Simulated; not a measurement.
# Rb3Sr: a listed cell, distorted in several ways, part 2 of 2

How do energy, forces, pressure and gap of Rb3Sr change under further strains and shifts, swapped elements? Each case is one self-consistent run.

DFT PBEsol, scalar-relativistic, plane waves, PAW. The steps go on from the part before.

## (5) A distortion that keeps the symmetry

What differs from the listed cell: strain xx, yy, zz, yz, xz, xy = +0.7, +0.7, +0.7, +0.0, +0.0, +0.0 %.

The input, input.yaml:

```yaml
crystal:
  lattice:
    - [0.0, 5.4785332246, 5.4785332246]
    - [5.4785332246, 0.0, 5.4785332246]
    - [5.4785332246, 5.4785332246, 0.0]
  atoms:
    - { symbol: Rb, position: [0.25, 0.25, 0.25] }
    - { symbol: Rb, position: [0.75, 0.75, 0.75] }
    - { symbol: Rb, position: [0.5, 0.5, 0.5] }
    - { symbol: Sr, position: [0.0, 0.0, 0.0] }
basis:
  ecutwfc: 420
kpoints:
  mp_grid: { grid: [8, 8, 8] }
hamiltonian:
  xc: pbesol
scf:
  occupations: { method: gaussian, width: 0.1 }
output:
  forces: true
  stress: true
  eigenvalues: true
  write_density: true
  write_potential: true
  elf: true
  volumetric_format: npy
```

Started as:

```sh
$ dft run input.yaml --threads 1 --pin off --max-ram 1331MiB --backend cpu --events-out ev --progress --plain --runs-dir out
```

The program printed:

```text
Warning: RAYON_NUM_THREADS=1 ignored (pool sized by the plan → 1); use --threads N
Engine: dft, x86_64-unknown-linux-gnu
Pseudopotentials: kind: paw
Pseudopotential: Rb, paw, valence charge 9, recommended cutoff 420 eV (normal), Rb.paw
Pseudopotential: Sr, paw, valence charge 10, recommended cutoff 420 eV (normal), Sr.paw
Functional definition: PBEsol
  exchange = pbesol_x
  correlation = pbesol_c
Crystal: 4 atoms, lattice volume = 328.869 Å³
Basis set: ecut = 420 eV, 6375 PW (Γ), exchange–correlation on 108×108×108 points (8 copies of the dense FFT grid, shifted against one another)
Bands: 23, of which v1, the nominal top of the filled ones, is band 19 counted from 1 (18 counted from 0)
Symmetry: 48 space group operations
Space group: Fm-3m (ITA 225), of the structure as read, at distance tolerance 6.9e-5 Å
k-points: 29 of 512
Non-local potential: Rb, projectors of the file, l = 0: 3, l = 1: 2, l = 2: 2
Non-local potential: Sr, projectors of the file, l = 0: 3, l = 1: 2, l = 2: 2
PAW form: soft (Blöchl's): semilocal exchange-correlation on the pseudo side does not see the compensation charge
PAW frozen core: Rb, regenerated for the run's functional, and the local potential with it (the file was generated under x = pbe(κ = 0.804, μ = 0.2195149727645171), c = pbe(β = 0.06672455060314922))
PAW frozen core: Sr, regenerated for the run's functional, and the local potential with it (the file was generated under x = pbe(κ = 0.804, μ = 0.2195149727645171), c = pbe(β = 0.06672455060314922))
PAW one-centre angular grid: Rb, 110 points (default); XC on 64 Gauss nodes
PAW one-centre angular grid: Sr, 110 points (default); XC on 64 Gauss nodes
Initial density: superposition of atomic densities (neutral atoms: chi_scale 0, normalization atom), corrected by the library's trained network
Initial wavefunctions: pseudopotential atomic-orbital guess
Functional: x = pbesol(κ = 0.804, μ = 0.12345679012345678), c = pbesol(β = 0.046)
SCF iter   1: F=—  HF=-13142.632580 eV  |F-HF|=—  |Δ(HF+E_count)|=         —  Δρ=8.54e-4  dr2=1.24e-3  ethr=1.77e-3  ⟨swp⟩=10.1  Hψ=3791  notcnv=0
preconditioner: auto → Kerker (q_TF=auto, 1.896 Å⁻¹)  [metal: Δε(μ)=0.048 eV  Ē_g=1.672 eV  σ=0.100 eV  W_gap=0.26  n_scr=26 (ndim 8)  ℏωp=4.6 eV  f_vac=0.000  D(μ)=4.87/eV (n_scr^D=26)]
SCF iter   2: F=—  HF=-13142.634744 eV  |F-HF|=—  |Δ(HF+E_count)|=   2.16e-3  Δρ=4.53e-4  dr2=4.91e-4  ethr=3.36e-6  ⟨swp⟩=3.4  Hψ=1900  notcnv=0  defer=1
SCF iter   3: F=—  HF=-13142.635204 eV  |F-HF|=—  |Δ(HF+E_count)|=   4.61e-4  Δρ=7.97e-5  dr2=6.32e-5  ethr=1.33e-6  ⟨swp⟩=2.0  Hψ=1174  notcnv=0  defer=1
SCF iter   4: F=—  HF=-13142.635140 eV  |F-HF|=—  |Δ(HF+E_count)|=   6.38e-5  Δρ=2.60e-5  dr2=8.43e-6  ethr=1.71e-7  ⟨swp⟩=2.0  Hψ=739  notcnv=0  defer=1
SCF iter   5: F=—  HF=-13142.635139 eV  |F-HF|=—  |Δ(HF+E_count)|=   1.13e-6  Δρ=9.57e-6  dr2=7.04e-7  ethr=2.28e-8  ⟨swp⟩=2.0  Hψ=756  notcnv=0  defer=1
SCF iter   6: F=-13142.635139 eV  HF=-13142.635139 eV  |F-HF|=3.45e-9  |Δ(HF+E_count)|=   4.33e-8  Δρ=2.32e-6  dr2=4.53e-8  ethr=2.70e-10  ⟨swp⟩=13.0  Hψ=6368  notcnv=0
SCF 1 converged in 6 iterations: F = -13142.635139 eV  dr2 = 4.53e-8
SCF converged after 6 iterations
Free energy (F): -13142.635139 eV
Harris-Foulkes:  -13142.635139 eV  (|F-HF|=3.45e-9)
Internal energy: -13142.610746 eV  (E = F + TS)
E sigma→0 (E₀):  -13142.622942 eV
Entropy (-TS):   -0.024394 eV (-6.098 meV/atom)
Fermi energy:    2.337209 eV
--- Per-component energies (eV) ---
  E_band       = -510.945200
  E_kinetic    = 811.184100
  E_local      = -2947.671093  (includes V_loc(G=0)·N_el)
  E_nonlocal   = 730.296667
  E_hartree    = 805.477313
  E_xc         = -551.280831
  E_vxc        = -559.472817  (∫ρ·V_xc dr)
  E_paw        = -10352.447714  (= ΣΔE_a)
  E_vpaw       = -156.235208  (= ΣTr[D̂ρ^β])
  E_aug_tail   = -0.000005  (compensation charges beyond the density's cutoff)
  E_ewald      = -1638.674542
  E_core_change = 0.505360  (= ΣΔE_core)
  E_smearing   = -0.024394  (= −TS)
  E_closure    = -0.000000  (closes the sum)
  Σ components = -13142.635139   (vs F -13142.635139, Δ=0.00e0)
--- Forces (eV/Å), atoms counted from 1 ---
  atom   1  Rb    -0.00000000    -0.00000000    -0.00000000
  atom   2  Rb    -0.00000000    -0.00000000     0.00000000
  atom   3  Rb     0.00000000    -0.00000000     0.00000000
  atom   4  Sr     0.00000000     0.00000000     0.00000000
  max |Σ_I F_I| component: 9.25e-18 eV/Å
--- Stress (GPa, compression-positive) ---
       -0.316855      -0.000000       0.000000
       -0.000000      -0.316855      -0.000000
       -0.000000       0.000000      -0.316855
  P = ⅓ Tr σ = -0.3169 GPa (-3.169 kbar)
--- Band table (eV; the first three rows and the last of 29) ---
  k-point 0: bands = ["-35.3688", "-26.3295", "-26.1988", "-26.1978", "-17.3128", "-17.3128", "-17.3128", "-10.4295", "-10.4295", "-10.4295", "-10.3066", "-10.3066", "-10.3066", "-10.2795", "-10.2795", "-10.2795", "-0.0550", "3.1353", "3.1353", "3.2225", "3.2225", "3.2225", "3.3245"]
  k-point 1: bands = ["-35.3688", "-26.3295", "-26.1988", "-26.1979", "-17.3128", "-17.3128", "-17.3128", "-10.4301", "-10.4301", "-10.4297", "-10.3054", "-10.3054", "-10.3040", "-10.2821", "-10.2800", "-10.2800", "0.0164", "2.8611", "3.1364", "3.1364", "3.1852", "3.1852", "3.2526"]
  k-point 2: bands = ["-35.3688", "-26.3295", "-26.1987", "-26.1980", "-17.3128", "-17.3128", "-17.3128", "-10.4316", "-10.4316", "-10.4299", "-10.3024", "-10.3024", "-10.2980", "-10.2885", "-10.2816", "-10.2816", "0.2244", "2.2564", "3.1320", "3.1320", "3.1377", "3.1523", "3.1523"]
  k-point 28: bands = ["-35.3688", "-26.3294", "-26.1984", "-26.1984", "-17.3128", "-17.3128", "-17.3128", "-10.4394", "-10.4304", "-10.4304", "-10.3100", "-10.2921", "-10.2884", "-10.2884", "-10.2850", "-10.2849", "1.1653", "1.8783", "1.8783", "1.9765", "3.4481", "3.4585", "3.5120"]
```

It took 29 s on 1 thread of an x86-64 CPU, shared host; peak memory 0.57 GiB.

The maps below are laid out on this run's own conventional cell (a, b, c = 10.957, 10.957, 10.957 Å).

Density in a lattice plane of the grid's cell (edges 10.96 and 10.96 Å, at 0.000 of the third edge), which holds Rb and Sr.

Ten even steps from '0' (0.01 e/Å³) to '9' (2.60 e/Å³):
```
961000000015751000000016
100000000001110000000000
000000000000000000000000
000000000000000000000000
000000000000000000000000
000000000000000000000000
000000000000000000000000
110000000000100000000001
751000000016961000000015
373000000039493000000037
751000000016961000000015
110000000000100000000001
000000000000000000000000
000000000000000000000000
000000000000000000000000
000000000000000000000000
000000000000000000000000
100000000001110000000000
961000000015751000000016
493000000037373000000039
```
Columns run along the first of these edges and rows up along the second, over one cell in 24 and 20 even steps from the bottom left corner. Atoms in the plane (fractional): Rb at (0.00, 0.50), Rb at (0.50, 0.00), Sr at (0.00, 0.00), Sr at (0.50, 0.50).

ELF in the same plane.

Values, 12 rows by 12 columns:
```
0.80 0.23 0.33 0.48 0.06 0.50 0.86 0.50 0.06 0.48 0.33 0.23
0.16 0.33 0.52 0.37 0.26 0.06 0.04 0.06 0.26 0.37 0.52 0.33
0.48 0.48 0.37 0.27 0.37 0.48 0.48 0.48 0.37 0.27 0.37 0.48
0.04 0.06 0.26 0.37 0.52 0.33 0.16 0.33 0.52 0.37 0.26 0.06
0.86 0.50 0.06 0.48 0.33 0.23 0.80 0.23 0.33 0.48 0.06 0.50
0.00 0.86 0.04 0.48 0.16 0.80 0.00 0.80 0.16 0.48 0.04 0.86
0.86 0.50 0.06 0.48 0.33 0.23 0.80 0.23 0.33 0.48 0.06 0.50
0.04 0.06 0.26 0.37 0.52 0.33 0.16 0.33 0.52 0.37 0.26 0.06
0.48 0.48 0.37 0.27 0.37 0.48 0.48 0.48 0.37 0.27 0.37 0.48
0.16 0.33 0.52 0.37 0.26 0.06 0.04 0.06 0.26 0.37 0.52 0.33
0.80 0.23 0.33 0.48 0.06 0.50 0.86 0.50 0.06 0.48 0.33 0.23
0.00 0.80 0.16 0.48 0.04 0.86 0.00 0.86 0.04 0.48 0.16 0.80
```
Columns run along the first of these edges and rows up along the second, over one cell in 12 and 12 even steps from the bottom left corner. Atoms in the plane (fractional): Rb at (0.00, 0.50), Rb at (0.50, 0.00), Sr at (0.00, 0.00), Sr at (0.50, 0.50).

Both are smooth fields of the valence electrons: close to the nuclei they are not physical.

Outside the cores ELF peaks at 0.54 between the atoms, 2.5 Å from Sr.

## (6) Changing settings: ecutrho_ratio 6

input.yaml: that of step 5 with these lines changed.

```diff
@@ -12,2 +12,3 @@
   ecutwfc: 420
+  ecutrho_ratio: 6
 kpoints:
@@ -20,7 +21,3 @@
   forces: true
+  eigenvalues: true
   stress: true
-  eigenvalues: true
-  write_density: true
-  write_potential: true
-  elf: true
-  volumetric_format: npy
```

Started as:

```sh
$ dft run input.yaml --threads 1 --pin off --max-ram 1331MiB --backend cpu --events-out ev --progress --plain --runs-dir out
```

The program printed (excerpt; [...] marks lines left out):

```text
Warning: RAYON_NUM_THREADS=1 ignored (pool sized by the plan → 1); use --threads N
[...]
[... 4 set-up lines as earlier in the session ...]
[...]
Crystal: 4 atoms, lattice volume = 328.869 Å³
Basis set: ecut = 420 eV, 6375 PW (Γ), exchange–correlation on 128×128×128 points (8 copies of the dense FFT grid, shifted against one another)
Bands: 23, of which v1, the nominal top of the filled ones, is band 19 counted from 1 (18 counted from 0)
[... 2 set-up lines as earlier in the session ...]
k-points: 29 of 512
[...]
SCF iter   1: F=—  HF=-13142.632587 eV  |F-HF|=—  |Δ(HF+E_count)|=         —  Δρ=8.56e-4  dr2=1.24e-3  ethr=1.77e-3  ⟨swp⟩=10.1  Hψ=3791  notcnv=0
[...]
SCF iter   6: F=-13142.635139 eV  HF=-13142.635139 eV  |F-HF|=3.48e-9  |Δ(HF+E_count)|=   4.26e-8  Δρ=2.32e-6  dr2=4.53e-8  ethr=2.70e-10  ⟨swp⟩=7.3  Hψ=3877  notcnv=0
[...]
SCF converged after 6 iterations
Free energy (F): -13142.635139 eV
[...]
E sigma→0 (E₀):  -13142.622942 eV
Entropy (-TS):   -0.024394 eV (-6.098 meV/atom)
Fermi energy:    2.337209 eV
[...]
--- Forces (eV/Å), atoms counted from 1 ---
  atom   1  Rb    -0.00000000    -0.00000000     0.00000000
  atom   2  Rb    -0.00000000    -0.00000000     0.00000000
  atom   3  Rb    -0.00000000     0.00000000     0.00000000
  atom   4  Sr    -0.00000000    -0.00000000     0.00000000
[...]
--- Stress (GPa, compression-positive) ---
       -0.316855      -0.000000      -0.000000
        0.000000      -0.316855       0.000000
        0.000000      -0.000000      -0.316855
  P = ⅓ Tr σ = -0.3169 GPa (-3.169 kbar)
--- Band table (eV; the first three rows and the last of 29) ---
[... band rows left out ...]
[...]
```

It took 21 s on 1 thread of an x86-64 CPU, shared host; peak memory 0.67 GiB.

| run | ending | energy change | pressure (GPa) | gap (eV) | force (eV/Å) | cycles | time |
| --- | --- | --- | --- | --- | --- | --- | --- |
| step 5 | converged | 0 | -0.3 | 0.00 | 0.00 | 6 | 29 s |
| variant | converged | 0.0 meV/atom | -0.3 | 0.00 | 0.00 | 6 | 21 s |

The changed input (numerical grids) leaves the energy the same to the digits printed.

## (7) One element swapped, cell strained: Sr → Ba, first probe

Against the listed cell: Ba takes all sites of Sr, and lengths are scaled by 1.014 as a first guess of the size; strain xx, yy, zz, yz, xz, xy = +3.9, +3.9, +3.9, +0.0, +0.0, +0.0 %.

The input, input.yaml:

```yaml
crystal:
  lattice:
    - [0.0, 5.7300266674, 5.7300266674]
    - [5.7300266674, 0.0, 5.7300266674]
    - [5.7300266674, 5.7300266674, 0.0]
  atoms:
    - { symbol: Rb, position: [0.25, 0.25, 0.25] }
    - { symbol: Rb, position: [0.75, 0.75, 0.75] }
    - { symbol: Rb, position: [0.5, 0.5, 0.5] }
    - { symbol: Ba, position: [0.0, 0.0, 0.0] }
basis:
  ecutwfc: 420
kpoints:
  mp_grid: { grid: [4, 4, 4] }
hamiltonian:
  xc: pbesol
scf:
  occupations: { method: gaussian, width: 0.1 }
output:
  forces: true
  stress: true
  eigenvalues: true
```

Started as:

```sh
$ dft run input.yaml --threads 1 --pin off --max-ram 1331MiB --backend cpu --events-out ev --progress --plain --runs-dir out
```

The program printed (excerpt; [...] marks lines left out):

```text
[...]
SCF converged after 7 iterations
Free energy (F): -15512.857589 eV
[...]
E sigma→0 (E₀):  -15512.840139 eV
Entropy (-TS):   -0.034902 eV (-8.725 meV/atom)
Fermi energy:    2.049740 eV
[...]
--- Forces (eV/Å), atoms counted from 1 ---
  atom   1  Rb     0.00000000     0.00000000     0.00000000
  atom   2  Rb    -0.00000000     0.00000000     0.00000000
  atom   3  Rb    -0.00000000    -0.00000000     0.00000000
  atom   4  Ba    -0.00000000     0.00000000     0.00000000
[...]
--- Stress (GPa, compression-positive) ---
       -0.506738       0.000000       0.000000
        0.000000      -0.506738      -0.000000
        0.000000       0.000000      -0.506738
  P = ⅓ Tr σ = -0.5067 GPa (-5.067 kbar)
--- Band table (eV; the first three rows and the last of 8) ---
  k-point 0: bands = ["-28.2095", "-26.5926", "-26.5012", "-26.5007", "-13.2844", "-13.2844", "-13.2844", "-10.6827", "-10.6827", "-10.6827", "-10.5990", "-10.5990", "-10.5990", "-10.5823", "-10.5823", "-10.5823", "-0.0060", "2.5690", "2.5690", "2.5690", "2.5939", "2.5939", "3.2579"]
[...]
```

Run time: 11 s. Hardware: 1 thread of an x86-64 CPU, shared host; peak memory 0.56 GiB.

## (8) One element swapped, cell strained: Sr → Ba

input.yaml: that of step 7 with these lines changed.

```diff
@@ -13,3 +13,3 @@
 kpoints:
-  mp_grid: { grid: [4, 4, 4] }
+  mp_grid: { grid: [6, 6, 6] }
 hamiltonian:
@@ -22 +22,2 @@
   eigenvalues: true
+  populations: true
```

Started as:

```sh
$ dft run input.yaml --threads 1 --pin off --max-ram 1331MiB --backend cpu --events-out ev --progress --plain --runs-dir out
```

The program printed (excerpt; [...] marks lines left out):

```text
Warning: RAYON_NUM_THREADS=1 ignored (pool sized by the plan → 1); use --threads N
[...]
[... 4 set-up lines as earlier in the session ...]
[...]
Crystal: 4 atoms, lattice volume = 376.270 Å³
Basis set: ecut = 420 eV, 7391 PW (Γ), exchange–correlation on 120×120×120 points (8 copies of the dense FFT grid, shifted against one another)
Bands: 23, of which v1, the nominal top of the filled ones, is band 19 counted from 1 (18 counted from 0)
[... 1 set-up line as earlier in the session ...]
Space group: Fm-3m (ITA 225), of the structure as read, at distance tolerance 7.2e-5 Å
k-points: 16 of 216
[...]
SCF iter   1: F=—  HF=-15512.863165 eV  |F-HF|=—  |Δ(HF+E_count)|=         —  Δρ=1.13e-3  dr2=5.85e-3  ethr=1.77e-3  ⟨swp⟩=9.1  Hψ=2055  notcnv=0
[...]
SCF converged after 7 iterations
Free energy (F): -15512.866621 eV
[...]
E sigma→0 (E₀):  -15512.853851 eV
Entropy (-TS):   -0.025540 eV (-6.385 meV/atom)
Fermi energy:    2.049633 eV
[...]
--- Forces (eV/Å), atoms counted from 1 ---
  atom   1  Rb    -0.00000000    -0.00000000     0.00000000
  atom   2  Rb    -0.00000000    -0.00000000    -0.00000000
  atom   3  Rb     0.00000000    -0.00000000     0.00000000
  atom   4  Ba    -0.00000000     0.00000000     0.00000000
[...]
--- Stress (GPa, compression-positive) ---
       -0.530956       0.000000      -0.000000
        0.000000      -0.530956      -0.000000
        0.000000       0.000000      -0.530956
  P = ⅓ Tr σ = -0.5310 GPa (-5.310 kbar)
--- Band table (eV; the first three rows and the last of 16) ---
[... band rows left out ...]
[...]
--- Löwdin populations: 4 sites ---
  site symbol       q [e]
     0     Rb      9.1304
     1     Rb      9.1304
     2     Rb      9.0540
     3     Ba      9.3284
  spilling = 0.009644 (of n_electrons = 37.000000)
```

Wall time 20 s (1 thread of an x86-64 CPU, shared host); peak memory 0.6 GiB.

By site:

| atom | Löwdin electrons |
| --- | --- |
| Rb1 | 9.13 |
| Rb2 | 9.13 |
| Rb3 | 9.05 |
| Ba4 | 9.33 |

The Löwdin counts miss 0.36 of the 37 electrons, which the atomic orbitals do not span, so they are no charges.

## (9) Results

What follows sums up all 2 parts.

```
step                                         case  energy (meV/atom)  pressure (GPa)  largest force (eV/Å)  gap on the mesh (eV)
   2                   a change within a subgroup               +0.0             0.4                  0.29                  0.00
   4  one element swapped, cell strained: Sr → Ba                n/a            -0.2                  0.00                  0.00
   5         a distortion that keeps the symmetry             -39.3*            -0.3                  0.00                  0.00
   8  one element swapped, cell strained: Sr → Ba                n/a            -0.5                  0.00                  0.00
```

Energies are counted from step 2, with the smearing taken to zero; a star marks another k mesh, which can shift energies by itself, so starred rows don't rank against the others. Other atoms or functionals have another zero of energy (n/a). A gap of 0.00 means none on the mesh at this level.

What this shows: Among the distorted cells of the listed formula and level the largest force, 0.29 eV/Å, acts on Rb2 in step 2. The distorted cells of the listed formula and level show no gap on the mesh.
